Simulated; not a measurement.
**C: altered inputs and their outcomes**

This session on C sets out to alter the input in ways that users do by mistake, and trace each outcome to its cause.

Computed with an electronic-structure code (DFT LDA, scalar-relativistic, plane waves, PAW for the base; runs at other levels say so in their headings and inputs, unless a step's input says otherwise).

## Step 1: The structure to begin with

Symmetry: Cmme, No. 67, orthorhombic system. The conventional cell has a = 2.456 Å, b = 4.254 Å, c = 7.173 Å, α = 90.00°, β = 90.00°, γ = 90.00°. Around C (site symmetry m) lie 3 C at 1.42 Å.

Coordinates:

```
C
1.0
     1.22805   -2.12706    0.00000
     1.22805    2.12706    0.00000
     0.00000    0.00000    7.17327
C
4
Cartesian
  1.2280 1.7724 5.4025
  1.2280 -0.3547 1.7708
  1.2280 -1.7724 1.7708
  1.2280 0.3547 5.4025
```

The structure comes from the Materials Project (structure only); it is used as listed.

## Step 2: The base run, which the others are set against

input.yaml

```yaml
crystal:
  lattice:
    - [1.22804797, -2.12706182, 0.0]
    - [1.22804797, 2.12706182, 0.0]
    - [0.0, 0.0, 7.17326776]
  atoms:
    - { symbol: C, position: [0.08337946, 0.91662054, 0.7531376] }
    - { symbol: C, position: [0.58337946, 0.41662054, 0.2468624] }
    - { symbol: C, position: [0.91662054, 0.08337946, 0.2468624] }
    - { symbol: C, position: [0.41662054, 0.58337946, 0.7531376] }
basis:
  ecutwfc: 420
kpoints:
  mp_grid: { grid: [18, 18, 6] }
hamiltonian:
  xc: lda
scf:
  occupations: { method: gaussian, width: 0.1 }
output:
  forces: true
  stress: true
  eigenvalues: true
  populations: true
  write_density: true
  write_potential: true
  elf: true
  volumetric_format: npy
```

Its results, from an earlier run: -242.9778 eV/atom at zero smearing, pressure -3.92 GPa, largest force 0.026 eV/Å, gap on the mesh 0.02 eV, in 6 SCF cycles and 24 s.

Besides its fault, a trial may differ from the base in small things (no populations, a cap on cycles, a coarser mesh, a wider smearing) that keep it short.

## Step 3: Trial 1: an altered input

input.yaml: that of step 2 with these lines changed.

```diff
@@ -22,6 +22,3 @@
   eigenvalues: true
-  populations: true
-  write_density: true
-  write_potential: true
-  elf: true
-  volumetric_format: npy
+magnetization:
+  spin_orbit: true
```

Run with:

```sh
> dft run input.yaml --threads 1 --pin off --max-ram 2560MiB --backend cpu --events-out ev --progress --plain --runs-dir out
```

Output:

```text
Error: inconsistent input (magnetization.spin_orbit, magnetization.noncollinear): true requires noncollinear: true — spin–orbit coupling acts on 2-spinor wavefunctions; set both flags
```

Wall time 0.07 s (1 thread of AMD EPYC (Zen 3), shared host); peak memory 0.037 GiB.

What went wrong: The program refused the input before any cycle. The fault is spin-orbit coupling without non-collinear spin. The coupling acts on two-component spinors. Remedy: the spin-orbit key removed, as no coupling was intended (to keep it, non-collinear spin must be switched on).

## Step 4: Trial 2

input.yaml: that of step 2 with these lines changed.

```diff
@@ -14,2 +14,3 @@
   mp_grid: { grid: [18, 18, 6] }
+  mesh: [4, 4, 4]
 hamiltonian:
@@ -22,6 +23 @@
   eigenvalues: true
-  populations: true
-  write_density: true
-  write_potential: true
-  elf: true
-  volumetric_format: npy
```

Run with:

```sh
> dft run input.yaml --threads 1 --pin off --max-ram 2560MiB --backend cpu --events-out ev --progress --plain --runs-dir out
```

Output:

```text
Error: YAML parse error: error: line 15 column 3: unknown field `mesh`, expected one of mp_grid, list, band_path, initial_grid, further_shifts
  --> <input>:15:3
   |
13 | kpoints:
14 |   mp_grid: { grid: [18, 18, 6] }
15 |   mesh: [4, 4, 4]
   |   ^ unknown field `mesh`, expected one of mp_grid, list, band_path, initial_grid, further_shifts
16 | hamiltonian:
17 |   xc: lda
   |
```

Run time: 0.08 s. Hardware: 1 thread of AMD EPYC (Zen 3), shared host; peak memory 0.025 GiB.

What went wrong: The program refused the input before any cycle. The fault is a key that the program doesn't know. The parser takes only the keys that it knows. Remedy: the key removed, its setting being given under the right name.

## Step 5: Trial 3: an altered input

input.yaml: that of step 2 with these lines changed.

```diff
@@ -16,2 +16,3 @@
   xc: lda
+  hubbard: { sites: [{ species: Fe, l: d, u_eff: 4.0 }] }
 scf:
@@ -22,6 +23 @@
   eigenvalues: true
-  populations: true
-  write_density: true
-  write_potential: true
-  elf: true
-  volumetric_format: npy
```

Run with:

```sh
> dft run input.yaml --threads 1 --pin off --max-ram 2560MiB --backend cpu --events-out ev --progress --plain --runs-dir out
```

Output:

```text
Error: inconsistent input (hamiltonian.hubbard.sites[].species, crystal.atoms): hamiltonian.hubbard: Fe is not a species of this cell
```

Wall time 0.18 s (1 thread of AMD EPYC (Zen 3), shared host); peak memory 0.079 GiB.

**Diagnosis.** The program refused the input before any cycle. The fault is a Hubbard U on a species that isn't in the cell. The entry names no atom of the cell. Remedy: the entry removed.

## Step 6: Trial 4: an altered input

input.yaml: that of step 2 with these lines changed.

```diff
@@ -8,3 +8,3 @@
     - { symbol: C, position: [0.58337946, 0.41662054, 0.2468624] }
-    - { symbol: C, position: [0.91662054, 0.08337946, 0.2468624] }
+    - { symbol: C, position: [0.91662054, 0.08337946, 0.2468624], spin: 2.0 }
     - { symbol: C, position: [0.41662054, 0.58337946, 0.7531376] }
@@ -23,5 +23,3 @@
   populations: true
-  write_density: true
-  write_potential: true
-  elf: true
-  volumetric_format: npy
+magnetization:
+  spin_polarized: false
```

Run with:

```sh
> dft run input.yaml --threads 1 --pin off --max-ram 2560MiB --backend cpu --events-out ev --progress --plain --runs-dir out
```

Output:

```text
Error: inconsistent input (magnetization.spin_polarized): false but per-atom `spin:`, `per_species`, `initial_magnetization`, `magnetic_field`, or `spin_locking` is set
```

It took 0.07 s on 1 thread of AMD EPYC (Zen 3), shared host; peak memory 0.038 GiB.

**Diagnosis.** The program refused the input before any cycle. The fault is starting moments without spin polarisation. Moments need two spin channels. The cure is the moments removed, as the crystal is non-magnetic.

## Step 7: Trial 5

input.yaml: that of step 2 with these lines changed.

```diff
@@ -15,3 +15,3 @@
 hamiltonian:
-  xc: lda
+  xc: optb88
 scf:
@@ -22,6 +22 @@
   eigenvalues: true
-  populations: true
-  write_density: true
-  write_potential: true
-  elf: true
-  volumetric_format: npy
```

Run with:

```sh
> dft run input.yaml --threads 1 --pin off --max-ram 2560MiB --backend cpu --events-out ev --progress --plain --runs-dir out
```

Output:

```text
Error: YAML parse error: error: line 16 column 7: hamiltonian.xc: unknown variant `optb88`, expected one of `lda`, `lda-pw`, `pw92`, `pbe`, `pbesol`, `rpbe`, `revpbe`, `blyp`, `pbe0`, `revpbe0`, `b3lyp`, `b3lyp5`, `hse06`, `wpbeh`, `hiss`, `lc_wpbe`, `cam_b3lyp`, `hf`, `r2scan`, `r2scanh`, `r2scan0`, `r2scan50`
  --> <input>:16:7
   |
14 |   mp_grid: { grid: [18, 18, 6] }
15 | hamiltonian:
16 |   xc: optb88
   |       ^ hamiltonian.xc: unknown variant `optb88`, expected one of `lda`, `lda-pw`, `pw92`, `pbe`, `pbesol`, `rpbe`, `revpbe`, `blyp`, `pbe0`, `revpbe0`, `b3lyp`, `b3lyp5`, `hse06`, `wpbeh`, `hiss`, `lc_wpbe`, `cam_b3lyp`, `hf`, `r2scan`, `r2scanh`, `r2scan0`, `r2scan50`
17 | scf:
18 |   occupations: { method: gaussian, width: 0.1 }
   |
```

Run time: 0.07 s. Hardware: 1 thread of AMD EPYC (Zen 3), shared host; peak memory 0.027 GiB.

Cause: The input was turned down. The fault is a functional's name that the program doesn't know. The name isn't in the program's list. The cure is a listed name.

## Step 8: Results

```
quantity                                                       value
 trial 1     spin-orbit coupling without non-collinear spin: refused
 trial 2                a key that the program doesn't know: refused
 trial 3    a Hubbard U on a species that isn't in the cell: refused
 trial 4         starting moments without spin polarisation: refused
 trial 5  a functional's name that the program doesn't know: refused
```

Of the 5 altered inputs in this session: 5 refused.
